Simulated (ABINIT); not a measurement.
The system is Ti2Rh.

```
Rh Ti
1.0
    -1.52600    1.52600    4.90797
     1.52600   -1.52600    4.90797
     1.52600    1.52600   -4.90797
Rh Ti
1 2
Direct
  0.00000 0.00000 0.00000
  0.33842 0.33842 0.00000
  0.66158 0.66158 0.00000
```

The cell comes from a database or a generator and needn't be the stable form of this composition.

| Item | Value |
| --- | --- |
| Program | ABINIT 10.8.3 (patched build) |
| Task | relaxation of cell and atoms |
| Functional | LDA |
| Potentials or basis | JTH PAW LDA v2.0 |
| Cutoff | 435 eV |
| k mesh | 10 × 10 × 10 |
| Occupations | fermi-dirac, width 0.05 eV |
| Spin | no spin polarisation |

At the start: pressure -9.0 GPa; volume 15.24 Å³/atom.

Question: How do energy, volume and symmetry change on relaxing?

Answer: Over 13 steps the energy falls by 23.4 meV/atom and the volume is 14.45 Å³/atom (-5.2 %); space group I4/mmm (No. 139, to 0.05 Å).

Step by step:
| step | energy change (eV) | largest force (eV/Å) | pressure (GPa) | volume (Å³) |
| --- | --- | --- | --- | --- |
| 1 | 0.0000 | 0.0558 | -8.97 | 45.72 |
| 2 | -0.0513 | 0.1617 | -4.28 | 44.47 |
| 3 | -0.0078 | 1.0822 | 2.54 | 42.55 |
| 4 | -0.0629 | 0.2633 | -1.45 | 43.80 |
| 5 | -0.0654 | 0.2073 | -1.09 | 43.69 |
| 6 | -0.0692 | 0.0117 | 0.05 | 43.34 |
| 7 | -0.0693 | 0.0044 | 0.06 | 43.34 |
| 8 | -0.0622 | 0.2930 | -0.12 | 43.44 |
| 9 | -0.0699 | 0.0026 | 0.14 | 43.31 |
| 10 | -0.0700 | 0.0115 | 0.11 | 43.31 |
| 11 | -0.0701 | 0.0247 | 0.00 | 43.33 |
| 12 | -0.0702 | 0.0181 | -0.01 | 43.33 |
| 13 | -0.0702 | 0.0025 | -0.01 | 43.34 |

Final structure:
```cif
data_structure
_symmetry_space_group_name_H-M 'P 1'
_symmetry_Int_Tables_number 1
_cell_length_a 5.2366
_cell_length_b 5.2366
_cell_length_c 5.2366
_cell_angle_alpha 146.601
_cell_angle_beta 146.601
_cell_angle_gamma 47.955
_cell_volume 43.34
loop_
_atom_site_label
_atom_site_type_symbol
_atom_site_fract_x
_atom_site_fract_y
_atom_site_fract_z
_atom_site_occupancy
Rh1 Rh 0.00000 0.00000 0.00000 1
Ti1 Ti 0.33761 0.33761 0.00000 1
Ti2 Ti 0.66239 0.66239 0.00000 1
```

Time and hardware: the LDA cell relaxation behind this (3 atoms in its input) took 39 min of wall time on one thread of Arm Neoverse V2. The command was `abinit run.abi > log 2>&1`. The host was shared, so the time is rough.
